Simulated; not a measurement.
# BGeH+ (doublet): one geometry, many settings

Aim: run BGeH+ (doublet) at one geometry under a spread of methods and options, and see what each costs and gives.

The runs use an electronic-structure code, Gaussian basis; the settings change from run to run.

19 further runs of the same task are left out: 9 that didn't finish, 10 set aside as unsound or not needed.

## (1) What is computed

The geometry is a PBE0/def2-TZVP stationary point (not a proven minimum) of the parent state, kept for this charge and spin. No spin-orbit coupling is included. The filled d shell of Ge may be among the frozen orbitals whatever the setting's name suggests; the logs give the count.

3 atoms, charge 1, spin multiplicity 2.

Atoms are counted from 1 here; the program's logs count them from 0.

Bond lengths: Ge1–B2 1.963 Å, B2–H3 1.188 Å. Angles: Ge1–B2–H3 180.0°.

Geometry (Å):

```xyz
3

Ge    0.0000    0.0000    1.7045
B     0.0000    0.0000   -0.2583
H     0.0000    0.0000   -1.4462
```

## (2) HF/6-31G*

The input, in.yaml:

```yaml
crystal:
  periodic: [false, false, false]
  atoms:
    - {symbol: Ge, position_ang: [0.000000, 0.000000, 1.704490]}
    - {symbol: B, position_ang: [0.000000, 0.000000, -0.258320]}
    - {symbol: H, position_ang: [0.000000, 0.000000, -1.446169]}
basis:
  gaussian: {orbitals: "6-31G*"}
total_charge: 1
magnetization: {spin_polarized: true, initial_magnetization: 1}
hamiltonian: {xc: hf}
output: {forces: true, orbitals: {seedname: orbitals}}
```

The run is started by

```bash
dft run in.yaml --threads 1 --pin off --events-out ev --progress --plain --max-ram 2393MiB
```

The program printed:

```text
Functional definition: HF
  name "HF"
  cite "Fock, Z. Phys. 61, 126 (1930) doi:10.1007/BF01340294"
  parent pbe
  exchange = exact_x
  correlation = 0
481 factors; integrals over basis functions are off by at most 6.9e-4 eV
mean field evaluation 1: about -57142.6440 eV, gradient 7.6e0 eV
mean field evaluation 2: about -57142.6619 eV, gradient 7.6e0 eV
mean field evaluation 4: about -57143.2359 eV, gradient 1.1e0 eV
mean field evaluation 8: about -57143.2442 eV, gradient 2.3e-3 eV
mean field evaluation 16: about -57143.2686 eV, gradient 2.5e-2 eV
mean field evaluation 32: about -57143.2542 eV, gradient 7.3e-1 eV
mean field evaluation 64: about -57143.2429 eV, gradient 1.2e-1 eV
mean field evaluation 96: about -57143.2442 eV, gradient 9.5e-5 eV
mean field -57143.26862053 eV, -2099.9763887057 hartree, gradient 1.5e-5 eV, S^2 0.988935; 3 other end points of the search recorded, 0 dependent functions left out
the calculation of the forces begins
reference -57143.26862053 eV, -2099.9763887057 hartree; 19, 18 occupied and 33, 34 virtual orbitals, 481 factors
WARN: the results are in doubt because the forces break the atoms' symmetry
Total energy: -57143.26862053 eV, -2099.9763887057 hartree
Atom 0 at     0.000000     0.000000     1.704490 Å, force    -0.019956     0.000000     1.780139 eV/Å
Atom 1 at     0.000000     0.000000    -0.258320 Å, force     0.052930    -0.000000    -2.280961 eV/Å
Atom 2 at     0.000000     0.000000    -1.446169 Å, force    -0.032974    -0.000000     0.500822 eV/Å
Dipole moment:    -0.001106    -0.000000    -0.623639 e Å
In doubt: the forces break the atoms' symmetry
```

Run time: 3.7 s. Hardware: 1 thread of AMD EPYC, shared host.

From the report: ⟨S²⟩ of the determinant 0.989 (pure doublet: 0.75). The program marks this result as in doubt; its last lines say why.

## (3) BCCD on ROHF/6-31G

The input, in.yaml:

```yaml
crystal:
  periodic: [false, false, false]
  atoms:
    - {symbol: Ge, position_ang: [0.000000, 0.000000, 1.704490]}
    - {symbol: B, position_ang: [0.000000, 0.000000, -0.258320]}
    - {symbol: H, position_ang: [0.000000, 0.000000, -1.446169]}
basis:
  gaussian: {orbitals: 6-31G, point_charges: [{charge: 0.50, position_ang: [3.696, -0.304, -0.523]}]}
total_charge: 1
magnetization: {spin_polarized: false, initial_magnetization: 1}
correlation: {method: bccd, electrons: all}
output: {forces: true}
```

Same command.

The program printed (excerpt; [...] marks lines left out):

```text
Functional definition: HF
  name "HF"
  cite "Fock, Z. Phys. 61, 126 (1930) doi:10.1007/BF01340294"
  parent pbe
[...]
408 factors; integrals over basis functions are off by at most 3.9e-4 eV
[...]
mean field -57139.76139876 eV, -2099.8475006832 hartree, gradient 1.9e-6 eV, S^2 0.750000; 9 other end points of the search recorded, 0 dependent functions left out
[...]
determinant -57139.76139876 eV, -2099.8475006832 hartree, with singles and doubles -57147.43828234 eV, -2100.1296209511 hartree
determinant -57139.63607718 eV, -2099.8428951999 hartree, with singles and doubles -57147.31831746 eV, -2100.1252123231 hartree
determinant -57137.56813695 eV, -2099.7668997983 hartree, with singles and doubles -57145.71931175 eV, -2100.0664499472 hartree
determinant -57137.33205734 eV, -2099.7582240324 hartree, with singles and doubles -57145.50381950 eV, -2100.0585307530 hartree
determinant -57139.76139876 eV, -2099.8475006832 hartree, with singles and doubles -57147.43768560 eV, -2100.1295990213 hartree
determinant -57139.63607718 eV, -2099.8428951999 hartree, with singles and doubles -57147.31767160 eV, -2100.1251885882 hartree
reference -57139.76139876 eV, -2099.8475006832 hartree; 19, 18 occupied and 21, 22 virtual orbitals, 408 factors
second order -7.58154826 eV of doubles, -0.01169584 eV of singles
cycle   1  -7.66806116 eV  change    8.2e-3 eV  update   5.0e-3
[...]
cycle  16  -7.66366161 eV  change   -2.9e-8 eV  update   5.4e-8
[...]
Total energy: -57147.42506037 eV, -2100.1291350526 hartree
Atom 0 at     0.000000     0.000000     1.704490 Å, force    -0.211680     0.017411     3.253757 eV/Å
Atom 1 at     0.000000     0.000000    -0.258320 Å, force    -0.098560     0.008107    -3.029727 eV/Å
Atom 2 at     0.000000     0.000000    -1.446169 Å, force    -0.031144     0.002562    -0.097177 eV/Å
Dipole moment:    -0.097476     0.008017    -0.464285 e Å
```

It took 39 s on 1 thread of AMD EPYC, shared host; peak memory 0.27 GiB.

From the report: correlation -7.6637 eV; largest double amplitude 0.08.

## (4) CCSDT(Q)/B on ROHF/STO-3G

The input, in.yaml:

```yaml
crystal:
  periodic: [false, false, false]
  atoms:
    - {symbol: Ge, position_ang: [0.000000, 0.000000, 1.704490]}
    - {symbol: B, position_ang: [0.000000, 0.000000, -0.258320]}
    - {symbol: H, position_ang: [0.000000, 0.000000, -1.446169]}
basis:
  gaussian: {orbitals: STO-3G}
total_charge: 1
magnetization: {spin_polarized: false, initial_magnetization: 1}
correlation: {method: ccsdt_q_b, electrons: valence}
scf: {lower_state_search: light}
```

Same command.

The program printed (excerpt; [...] marks lines left out):

```text
Functional definition: HF
  name "HF"
  cite "Fock, Z. Phys. 61, 126 (1930) doi:10.1007/BF01340294"
  parent pbe
[...]
306 factors; integrals over basis functions are off by at most 3.4e-8 eV
[...]
mean field -56500.77905832 eV, -2076.3653327896 hartree, gradient 7.3e-6 eV, S^2 0.750000; 3 other end points of the search recorded, 0 dependent functions left out
[...]
determinant -56500.77905832 eV, -2076.3653327896 hartree, with singles and doubles -56502.93569694 eV, -2076.4445877972 hartree
determinant -56498.17657630 eV, -2076.2696933397 hartree, with singles and doubles -56501.13993839 eV, -2076.3785948878 hartree
10 core orbitals not correlated: weight in the atoms' cores, before any rotation towards them, 1.000 or more for the frozen orbitals, at most 0.000 for the correlated occupied ones
reference -56500.77905832 eV, -2076.3653327896 hartree; 9, 8 occupied and 5, 6 virtual orbitals, 306 factors
second order -1.45200876 eV of doubles, -0.01054433 eV of singles
cycle   1  -1.89025786 eV  change   -4.3e-1 eV  update   7.1e-2
[...]
cycle  22  -2.21333718 eV  change    1.6e-7 eV  update   2.1e-6
perturbative correction -0.00228259 eV, -0.0000838835 hartree
Total energy: -56502.99467808 eV, -2076.4467553141 hartree
```

Wall time 12 s (1 thread of AMD EPYC, shared host); peak memory 0.27 GiB.

From the report: correlation -2.2156 eV; T1 0.009; largest double amplitude 0.13.

## (5) CCSD(T) on ROHF/cc-pVDZ

Changes to in.yaml since step 4:

```diff
@@ -7,6 +7,6 @@
 basis:
-  gaussian: {orbitals: STO-3G}
+  gaussian: {orbitals: cc-pVDZ}
 total_charge: 1
 magnetization: {spin_polarized: false, initial_magnetization: 1}
-correlation: {method: ccsdt_q_b, electrons: valence}
-scf: {lower_state_search: light}
+correlation: {method: ccsd_t, electrons: all}
+accuracy: high
```

Launched as before.

The program printed (excerpt; [...] marks lines left out):

```text
Functional definition: HF
  name "HF"
  cite "Fock, Z. Phys. 61, 126 (1930) doi:10.1007/BF01340294"
  parent pbe
[...]
872 factors; integrals over basis functions are off by at most 4.4e-9 eV
[...]
mean field -57150.18471183 eV, -2100.2305503732 hartree, gradient 3.0e-8 eV, S^2 0.750000; 3 other end points of the search recorded, 0 dependent functions left out
[...]
determinant -57150.18471183 eV, -2100.2305503732 hartree, with singles and doubles -57154.65719822 eV, -2100.3949112163 hartree
determinant -57147.70841451 eV, -2100.1395481253 hartree, with singles and doubles -57152.57845029 eV, -2100.3185186391 hartree
reference -57150.18471183 eV, -2100.2305503732 hartree; 19, 18 occupied and 27, 28 virtual orbitals, 872 factors
second order -3.58511909 eV of doubles, -0.03526396 eV of singles
cycle   1  -4.47239756 eV  change    8.9e-5 eV  update   5.6e-4
[...]
cycle  17  -4.47244659 eV  change    1.0e-9 eV  update   2.1e-9
perturbative correction -0.14165050 eV, -0.0052055597 hartree
Total energy: -57154.79880891 eV, -2100.4001153135 hartree
```

Run time: 23 s. Hardware: 1 thread of AMD EPYC, shared host; peak memory 0.26 GiB.

From the report: correlation -4.6141 eV; T1 0.007; largest double amplitude 0.08.

## (6) The runs in one table

 † marks a result that the program doubts.

```csv
level,correlated,functions,energy (eV),time
HF/6-31G* †,,52,-57143.2686,3.7 s
BCCD on ROHF/6-31G (beside a point charge),all,40,-57147.4251,39 s
CCSDT(Q)/B on ROHF/STO-3G,valence,24,-56502.9947,12 s
CCSD(T) on ROHF/cc-pVDZ,all,46,-57154.7988,23 s
```

## (7) Results

```
quantity                                             value
    runs                                                 4
quickest                                HF/6-31G* †, 3.7 s
 slowest  BCCD on ROHF/6-31G (beside a point charge), 39 s
```

Total energies in different bases, with other cores or another treatment of relativity can't be set against each other. BCCD on ROHF/6-31G (beside a point charge) took 11 times as long as HF/6-31G* †; the jobs differ in more than the method.
